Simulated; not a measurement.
# Bi2Pd: relaxation and properties, part 3 of 3

The task, for Bi2Pd: find the equilibrium cell, compute bands, density of states and charges and compare with the cell as listed.

DFT PBE, scalar-relativistic, plane waves, PAW. The steps go on from the part before.

## Step 4: Static run: bands, density of states and charges

input.yaml

```yaml
crystal:
  lattice:
    - [6.4593889514, -2.1708106801, -0.0355951579]
    - [6.4593889514, 2.1708106801, -0.0355951579]
    - [-1.2820600762, 0.0, 5.6154417456]
  atoms:
    - { symbol: Bi, position: [0.1592059067, 0.1592059067, 0.315895474] }
    - { symbol: Bi, position: [0.8407940933, 0.8407940933, 0.684104526] }
    - { symbol: Bi, position: [0.5736493182, 0.5736493182, 0.7942031129] }
    - { symbol: Bi, position: [0.4263506818, 0.4263506818, 0.2057968871] }
    - { symbol: Pd, position: [0.2235153956, 0.2235153956, 0.8320875182] }
    - { symbol: Pd, position: [0.7764846044, 0.7764846044, 0.1679124818] }
basis:
  ecutwfc: 420
kpoints:
  mp_grid: { grid: [10, 10, 6] }
  band_path:
    path:
      - [[0.0, 0.0, 0.0], [-0.27978256, 0.27978256, 0.0]]
      - [[-0.72021744, -0.27978256, 0.0], [-0.5, -0.5, 0.0], [0.0, 0.0, 0.0], [-0.5, -0.5, 0.5], [-0.73544444, -0.26455556, 0.5]]
      - [[-0.26455556, 0.26455556, 0.5], [0.0, 0.0, 0.5], [0.0, 0.0, 0.0]]
      - [[-0.5, 0.0, 0.5], [0.0, 0.0, 0.0], [-0.5, 0.0, 0.0]]
    npoints: 14
hamiltonian:
  xc: pbe
scf:
  occupations: { method: gaussian, width: 0.1 }
  n_extra_bands: 15
output:
  forces: true
  stress: true
  eigenvalues: true
  populations: true
  dos: { projected: true, de: 0.02, nscf_kmesh: { grid: [15, 15, 9] } }
  bader: true
  write_density: true
  write_potential: true
  elf: true
  volumetric_format: npy
```

Started as:

```
dft run input.yaml --threads 1 --pin off --max-ram 2560MiB --backend cpu --events-out ev --progress --plain --runs-dir out
```

Standard output:

```text
Warning: RAYON_NUM_THREADS=1 ignored (pool sized by the plan → 1); use --threads N
scf.n_extra_bands = 15 over 48 filled bands (N_el = 96.0): the run solves 63 bands
Engine: dft, aarch64-unknown-linux-gnu
Pseudopotentials: kind: paw
Pseudopotential: Bi, paw, valence charge 15, recommended cutoff 420 eV (normal), Bi.paw
Pseudopotential: Pd, paw, valence charge 18, recommended cutoff 420 eV (normal), Pd.paw
Functional definition: PBE
  parameter kappa = 0.804
  parameter beta = 0.06672455060314922
  exchange = pbe_x(kappa = kappa, mu = beta*pi^2/3)
  correlation = pbe_c(beta = beta)
Crystal: 6 atoms, lattice volume = 157.283 Å³
Basis set: ecut = 420 eV, 3095 PW (Γ), exchange–correlation on 96×96×80 points (8 copies of the dense FFT grid, shifted against one another)
Bands: 63, of which v1, the nominal top of the filled ones, is band 48 counted from 1 (47 counted from 0)
Symmetry: 4 space group operations
Space group: C2/m (ITA 12), of the structure as read, at distance tolerance 5.4e-5 Å
k-points: 172 of 600
Non-local potential: Bi, projectors of the file, l = 0: 2, l = 1: 2, l = 2: 2, l = 3: 2
Non-local potential: Pd, projectors of the file, l = 0: 2, l = 1: 2, l = 2: 2, l = 3: 1
PAW form: soft (Blöchl's): semilocal exchange-correlation on the pseudo side does not see the compensation charge
PAW one-centre angular grid: Bi, 590 points (default); XC on 64 Gauss nodes
PAW one-centre angular grid: Pd, 590 points (default); XC on 64 Gauss nodes
Initial density: superposition of atomic densities (neutral atoms: chi_scale 0, normalization atom), corrected by the library's trained network
Initial wavefunctions: pseudopotential atomic-orbital guess
Functional: x = pbe(κ = 0.804, μ = 0.2195149727645171), c = pbe(β = 0.06672455060314922)
SCF iter   1: F=—  HF=-63533.336688 eV  |F-HF|=—  |Δ(HF+E_count)|=         —  Δρ=2.10e-3  dr2=9.68e-3  ethr=1.77e-3  ⟨swp⟩=7.1  Hψ=44928  notcnv=0  defer=551
preconditioner: auto → Kerker (q_TF=auto, 2.513 Å⁻¹)  [metal: Δε(μ)=0.019 eV  Ē_g=18.614 eV  σ=0.100 eV  W_gap=0.10  n_scr=38 (ndim 8)  ℏωp=26.5 eV  f_vac=0.003  D(μ)=2.53/eV (n_scr^D=12)]
SCF iter   2: F=—  HF=-63533.338992 eV  |F-HF|=—  |Δ(HF+E_count)|=   2.30e-3  Δρ=1.22e-3  dr2=3.18e-3  ethr=1.01e-5  ⟨swp⟩=2.1  Hψ=15708  notcnv=0  defer=616
SCF iter   3: F=—  HF=-63533.339357 eV  |F-HF|=—  |Δ(HF+E_count)|=   3.66e-4  Δρ=2.39e-4  dr2=2.70e-4  ethr=3.31e-6  ⟨swp⟩=2.4  Hψ=11766  notcnv=0  defer=616
SCF iter   4: F=—  HF=-63533.339335 eV  |F-HF|=—  |Δ(HF+E_count)|=   2.26e-5  Δρ=9.26e-5  dr2=5.22e-5  ethr=2.81e-7  ⟨swp⟩=2.4  Hψ=11845  notcnv=0  defer=616
SCF iter   5: F=—  HF=-63533.339246 eV  |F-HF|=—  |Δ(HF+E_count)|=   8.92e-5  Δρ=4.23e-5  dr2=7.69e-6  ethr=5.44e-8  ⟨swp⟩=2.0  Hψ=10518  notcnv=0  defer=616
SCF iter   6: F=—  HF=-63533.339245 eV  |F-HF|=—  |Δ(HF+E_count)|=   8.27e-7  Δρ=1.48e-5  dr2=1.29e-6  ethr=8.01e-9  ⟨swp⟩=2.0  Hψ=12238  notcnv=0  defer=616
SCF iter   7: F=—  HF=-63533.339245 eV  |F-HF|=—  |Δ(HF+E_count)|=   1.37e-7  Δρ=5.78e-6  dr2=1.20e-7  ethr=1.35e-9  ⟨swp⟩=2.0  Hψ=10962  notcnv=0  defer=616
SCF iter   8: F=-63533.339245 eV  HF=-63533.339245 eV  |F-HF|=2.31e-9  |Δ(HF+E_count)|=   1.44e-8  Δρ=1.47e-6  dr2=5.05e-9  ethr=1.04e-10  ⟨swp⟩=16.0  Hψ=82991  notcnv=0
SCF 1 converged in 8 iterations: F = -63533.339245 eV  dr2 = 5.05e-9
NSCF: frozen V_eff on 130 k-points
NSCF: frozen V_eff on 544 k-points
SCF converged after 8 iterations
Free energy (F): -63533.339245 eV
Harris-Foulkes:  -63533.339245 eV  (|F-HF|=2.31e-9)
Internal energy: -63533.326596 eV  (E = F + TS)
E sigma→0 (E₀):  -63533.332920 eV
Entropy (-TS):   -0.012649 eV (-2.108 meV/atom)
Fermi energy:    12.890225 eV
--- Per-component energies (eV) ---
  E_band       = -792.582910
  E_kinetic    = 2238.118194
  E_local      = -11641.850486  (includes V_loc(G=0)·N_el)
  E_nonlocal   = 2675.619652
  E_hartree    = 4371.698123
  E_xc         = -942.924018
  E_vxc        = -1000.895525  (∫ρ·V_xc dr)
  E_paw        = -50155.481260  (= ΣΔE_a)
  E_vpaw       = -1806.974312  (= ΣTr[D̂ρ^β])
  E_aug_tail   = -0.001358  (compensation charges beyond the density's cutoff)
  E_ewald      = -10078.505442
  E_smearing   = -0.012649  (= −TS)
  E_closure    = 0.000000  (closes the sum)
  Σ components = -63533.339245   (vs F -63533.339245, Δ=0.00e0)
--- Forces (eV/Å), atoms counted from 1 ---
  atom   1  Bi    -0.00044403     0.00000000    -0.00138084
  atom   2  Bi     0.00044403    -0.00000000     0.00138084
  atom   3  Bi     0.00080906    -0.00000000     0.00021279
  atom   4  Bi    -0.00080906     0.00000000    -0.00021279
  atom   5  Pd     0.00094703     0.00000000     0.00139367
  atom   6  Pd    -0.00094703    -0.00000000    -0.00139367
  max |Σ_I F_I| component: 2.17e-19 eV/Å
--- Stress (GPa, compression-positive) ---
       -0.016666      -0.000000       0.000375
       -0.000000      -0.011616       0.000000
        0.000376       0.000000      -0.008276
  P = ⅓ Tr σ = -0.0122 GPa (-0.122 kbar)
--- Band table (eV; the first three rows and the last of 172) ---
  k-point 0: bands = ["-71.5944", "-71.5848", "-37.4025", "-37.3614", "-37.3330", "-37.3255", "-37.3085", "-37.3067", "-10.0390", "-10.0105", "-9.9960", "-9.9950", "-9.9940", "-9.9800", "-9.9718", "-9.9709", "-9.9505", "-9.9484", "-9.9323", "-9.8955", "-9.8894", "-9.8607", "-9.8513", "-9.8488", "-9.8431", "-9.8362", "-9.8284", "-9.8219", "0.0490", "2.4986", "2.7136", "2.7334", "7.9890", "8.4903", "8.5589", "8.7668", "9.0921", "9.1207", "9.8561", "10.3161", "10.4467", "10.5556", "10.7425", "10.7731", "11.0942", "11.6601", "12.7406", "13.0467", "13.2300", "15.1973", "15.3145", "15.5702", "16.0130", "16.3273", "16.8044", "17.1753", "17.6783", "19.1952", "20.0155", "20.2004", "21.2313", "21.4643", "21.7626"]
  k-point 1: bands = ["-71.5944", "-71.5848", "-37.4025", "-37.3614", "-37.3330", "-37.3256", "-37.3085", "-37.3067", "-10.0386", "-10.0116", "-9.9992", "-9.9939", "-9.9912", "-9.9764", "-9.9712", "-9.9707", "-9.9511", "-9.9497", "-9.9332", "-9.9018", "-9.8832", "-9.8648", "-9.8547", "-9.8446", "-9.8424", "-9.8324", "-9.8310", "-9.8209", "0.1675", "2.2243", "2.6221", "2.9165", "7.7197", "8.1616", "8.7541", "9.1543", "9.1768", "9.2477", "9.8130", "10.3218", "10.4678", "10.5796", "10.6258", "10.6788", "11.0246", "11.9631", "12.6389", "13.3445", "13.6317", "14.8346", "14.9812", "15.4263", "15.4532", "16.1311", "16.8258", "17.6491", "18.0265", "19.3114", "20.4181", "20.5922", "21.0211", "21.4190", "21.7298"]
  k-point 2: bands = ["-71.5944", "-71.5848", "-37.4025", "-37.3614", "-37.3331", "-37.3257", "-37.3085", "-37.3067", "-10.0371", "-10.0129", "-10.0026", "-9.9927", "-9.9856", "-9.9730", "-9.9719", "-9.9679", "-9.9563", "-9.9496", "-9.9325", "-9.9157", "-9.8707", "-9.8690", "-9.8512", "-9.8462", "-9.8414", "-9.8363", "-9.8287", "-9.8196", "0.5115", "1.6755", "2.4975", "3.1385", "7.4822", "8.0619", "8.7547", "8.7994", "9.2307", "9.7887", "9.8858", "10.2410", "10.3465", "10.4440", "10.6475", "10.8705", "11.4341", "12.5467", "12.8971", "13.6746", "13.9557", "14.1848", "14.5198", "14.8949", "14.9156", "16.0389", "16.4070", "18.1240", "18.8465", "19.3481", "19.8672", "20.2257", "21.0237", "21.6275", "21.8662"]
  k-point 171: bands = ["-71.5944", "-71.5848", "-37.4024", "-37.3614", "-37.3331", "-37.3257", "-37.3085", "-37.3068", "-10.0418", "-10.0089", "-10.0040", "-9.9960", "-9.9925", "-9.9727", "-9.9684", "-9.9661", "-9.9657", "-9.9442", "-9.9360", "-9.9099", "-9.8598", "-9.8591", "-9.8555", "-9.8537", "-9.8422", "-9.8384", "-9.8319", "-9.8124", "1.1557", "1.7785", "1.9263", "2.3065", "8.2697", "8.5680", "8.9032", "9.2185", "9.3286", "9.7875", "9.9427", "10.0594", "10.1804", "10.3688", "10.8103", "10.9700", "11.5257", "11.7584", "12.0312", "13.1549", "13.4600", "14.7643", "15.2605", "15.3245", "15.9611", "16.1565", "17.6083", "17.7117", "18.3743", "18.4837", "18.5555", "18.9461", "19.4400", "19.9155", "20.7181"]
--- Löwdin populations: 6 sites ---
  site symbol       q [e]
     0     Bi     15.1671
     1     Bi     15.1671
     2     Bi     15.2233
     3     Bi     15.2233
     4     Pd     17.3547
     5     Pd     17.3547
  spilling = 0.005312 (of n_electrons = 96.000000)
--- Bader charges: 6 sites ---
  site symbol  charge [e]  shift [e]
     0     Bi      0.3517     0.0000
     1     Bi      0.3517     0.0000
     2     Bi      0.1826     0.0000
     3     Bi      0.1826     0.0000
     4     Pd     -0.5343     0.0000
     5     Pd     -0.5343     0.0000
  estimated error of the sums over rays = 4.5e-4 e
```

Wall time 6.4 min (1 thread of Arm Neoverse V2, shared host); peak memory 1.8 GiB.

Site by site:

```tsv
atom	Löwdin electrons	Bader charge (e)	Bader volume (Å³)
Bi1	15.17	+0.35	28.3
Bi2	15.17	+0.35	28.3
Bi3	15.22	+0.18	30.4
Bi4	15.22	+0.18	30.4
Pd5	17.35	-0.53	19.9
Pd6	17.35	-0.53	19.9
```

The Löwdin counts miss 0.51 of the 96 electrons, which the atomic orbitals do not span, so they are no charges.

From bands.tsv, the levels nearest the Fermi level at the path's corners, in eV from the Fermi level:

```
point  band 44  band 45  band 46  band 47  band 48  band 49  band 50  band 51
    Γ    -2.12    -1.80    -1.23    -0.15     0.16     0.34     2.31     2.42
    C    -2.43    -2.08    -1.65    -1.50    -1.11    -0.96     0.89     1.07
   C2    -2.43    -2.08    -1.65    -1.50    -1.11    -0.96     0.89     1.07
   Y2    -2.14    -1.64    -0.85    -0.77    -0.04     0.42     1.57     1.71
    Γ    -2.12    -1.80    -1.23    -0.15     0.16     0.34     2.31     2.42
   M2    -1.92    -1.36    -1.13    -0.86     0.27     0.57     1.87     2.37
    D    -2.21    -1.72    -1.68    -1.30    -0.63     0.67     1.37     2.02
   D2    -2.21    -1.72    -1.68    -1.30    -0.63     0.67     1.37     2.02
    A    -1.94    -0.77    -0.13     0.09     0.77     0.81     1.33     1.39
    Γ    -2.12    -1.80    -1.23    -0.15     0.16     0.34     2.31     2.42
   L2    -2.42    -2.09    -1.49    -0.97    -0.51     0.17     1.26     2.27
    Γ    -2.12    -1.80    -1.23    -0.15     0.16     0.34     2.31     2.42
   V2    -2.36    -2.32    -1.67    -1.58    -1.27    -0.77     0.72     1.25
```

States per cell in windows of 1 eV, from dos.tsv and pdos.tsv (zero at the Fermi level):

| from | to | total | Bi 6p | Pd 4d |
| --- | --- | --- | --- | --- |
| -8 | -7 | 0.00 | 0.00 | 0.00 |
| -7 | -6 | 0.00 | 0.00 | 0.00 |
| -6 | -5 | 0.72 | 0.52 | 0.16 |
| -5 | -4 | 5.43 | 2.75 | 2.47 |
| -4 | -3 | 9.09 | 2.28 | 6.53 |
| -3 | -2 | 9.13 | 2.08 | 6.78 |
| -2 | -1 | 4.42 | 2.38 | 1.74 |
| -1 | 0 | 3.21 | 2.23 | 0.71 |
| 0 | 1 | 2.79 | 2.11 | 0.41 |
| 1 | 2 | 3.37 | 2.70 | 0.32 |
| 2 | 3 | 3.59 | 2.96 | 0.28 |
| 3 | 4 | 2.62 | 1.97 | 0.15 |
| 4 | 5 | 2.66 | 0.35 | 0.03 |
| 5 | 6 | 2.33 | 0.20 | 0.01 |

Below -8 eV lie 64 or so more states.

Axes a, b and c in the maps are those of this run's conventional cell (a, b, c = 12.919, 4.342, 5.760 Å).

Density in a lattice plane of the grid's cell (edges 12.92 and 5.76 Å, at 0.000 of the third edge), which holds Bi and Pd.

Ten even steps from '0' (0.03 e/Å³) to '9' (11.13 e/Å³):
```
000019910000024200000000
000027400000045100015400
000000000000000000025300
000000000000000000000000
000352000000000000000000
000451000154000000472000
000000000242000001991000
000000000000000000000000
```
Columns run along the first of these edges and rows up along the second, over one cell in 24 and 8 even steps from the bottom left corner. Atoms in the plane (fractional): Bi at (0.16, 0.32), Bi at (0.84, 0.68), Bi at (0.57, 0.79), Bi at (0.43, 0.21), Pd at (0.22, 0.83), Pd at (0.78, 0.17).

ELF in the same plane.

Ten even steps from ' ' (0.03) to '@' (0.52):
```
....::--%%%%%%%%----::++##**::**++----==**####++
....::--@@@@@@==--....**%%::..##++--++##..--%%%%
    ::--====----..  ..++%%%%%%**::--**++..++%%**
    ++####**++::  ..==++++++==..  ::++**####++  
  **%%++..++**--::**%%%%%%++..  ..----====--::  
..%%%%--..##++--++##..::%%**....--==@@@@@@--::..
..++####**==----++**::**##++::----%%%%%%%%--::..
    ..----==++--==****######****==--++==----..  
```
Columns run along the first of these edges and rows up along the second, over one cell in 24 and 8 even steps from the bottom left corner. Atoms in the plane (fractional): Bi at (0.16, 0.32), Bi at (0.84, 0.68), Bi at (0.57, 0.79), Bi at (0.43, 0.21), Pd at (0.22, 0.83), Pd at (0.78, 0.17).

Both are smooth fields of the valence electrons: close to the nuclei they are not physical.

Maxima of ELF outside the ion cores: 0.49 beside Bi, off the lines to its neighbours, 1.3 Å from Bi.

## Step 5: The cell as listed, for comparison

input.yaml

```yaml
crystal:
  lattice:
    - [6.37, -2.125, 0.0]
    - [6.37, 2.125, 0.0]
    - [-1.23385, 0.0, 5.529]
  atoms:
    - { symbol: Bi, position: [0.156, 0.156, 0.321] }
    - { symbol: Bi, position: [0.844, 0.844, 0.679] }
    - { symbol: Bi, position: [0.576, 0.576, 0.796] }
    - { symbol: Bi, position: [0.424, 0.424, 0.204] }
    - { symbol: Pd, position: [0.226, 0.226, 0.82] }
    - { symbol: Pd, position: [0.774, 0.774, 0.18] }
basis:
  ecutwfc: 420
kpoints:
  mp_grid: { grid: [10, 10, 6] }
hamiltonian:
  xc: pbe
scf:
  occupations: { method: gaussian, width: 0.1 }
output:
  forces: true
  stress: true
  eigenvalues: true
  populations: true
```

Started as:

```
dft run input.yaml --threads 1 --pin off --max-ram 2560MiB --backend cpu --events-out ev --progress --plain --runs-dir out
```

Standard output (excerpt; [...] marks lines left out):

```text
[...]
SCF converged after 7 iterations
Free energy (F): -63533.207656 eV
[...]
E sigma→0 (E₀):  -63533.200902 eV
Entropy (-TS):   -0.013508 eV (-2.251 meV/atom)
Fermi energy:    13.824937 eV
[...]
--- Forces (eV/Å), atoms counted from 1 ---
  atom   1  Bi    -0.29497572     0.00000000    -0.24053757
  atom   2  Bi     0.29497572     0.00000000     0.24053757
  atom   3  Bi    -0.25297131     0.00000000    -0.09236305
[...]
        3.913305       0.000000      -0.177934
        0.000000       4.144853       0.000000
       -0.177933       0.000000       4.653850
  P = ⅓ Tr σ = 4.2373 GPa (42.373 kbar)
--- Band table (eV; the first three rows and the last of 172) ---
[...]
--- Löwdin populations: 6 sites ---
  site symbol       q [e]
     0     Bi     15.1689
     1     Bi     15.1689
     2     Bi     15.2229
     3     Bi     15.2229
     4     Pd     17.3493
     5     Pd     17.3493
  spilling = 0.005394 (of n_electrons = 96.000000)
```

Run time: 79 s. Hardware: 1 thread of Arm Neoverse V2, shared host; peak memory 1.1 GiB.

Site by site:

```tsv
atom	Löwdin electrons
Bi1	15.17
Bi2	15.17
Bi3	15.22
Bi4	15.22
Pd5	17.35
Pd6	17.35
```

The Löwdin counts miss 0.52 of the 96 electrons, which the atomic orbitals do not span, so they are no charges.

## Step 6: Outcome

This closing draws on all 3 parts. Changes of volume or cell count from the first structure of part 1.

| quantity | value |
| --- | --- |
| relaxed cell (conventional) | a = 12.919 Å, b = 4.342 Å, c = 5.760 Å, α = 90.00°, β = 103.18°, γ = 90.00° |
| space group (0.01 Å) | C2/m (No. 12) |
| volume | 26.21 Å³/atom |
| formation energy (elements from runs with the same settings, not shown) | -0.24 eV/atom |
| gap | none (metal) |
| states at the Fermi level | 2.15 per eV per cell |
| Bader charges | Bi +0.18 to +0.35, Pd -0.53 e |
| listed cell | 22.0 meV/atom above the relaxed cell, 4.2 GPa, gap none (metal) |

The relaxed volume is 5.1 % larger than at the start. PBE usually gives cells somewhat too large. Bands cross the Fermi level: a metal at this level of theory. Of the projected weight within 0.25 eV of the Fermi level, the largest part is Bi 6p (78 %). Charge transfer between the atoms is moderate (Bader charges up to 0.5 e). Held at the listed cell, the crystal is under 4.2 GPa and lies 22.0 meV/atom higher. These runs have no spin-orbit coupling; with Bi it would split and shift bands.
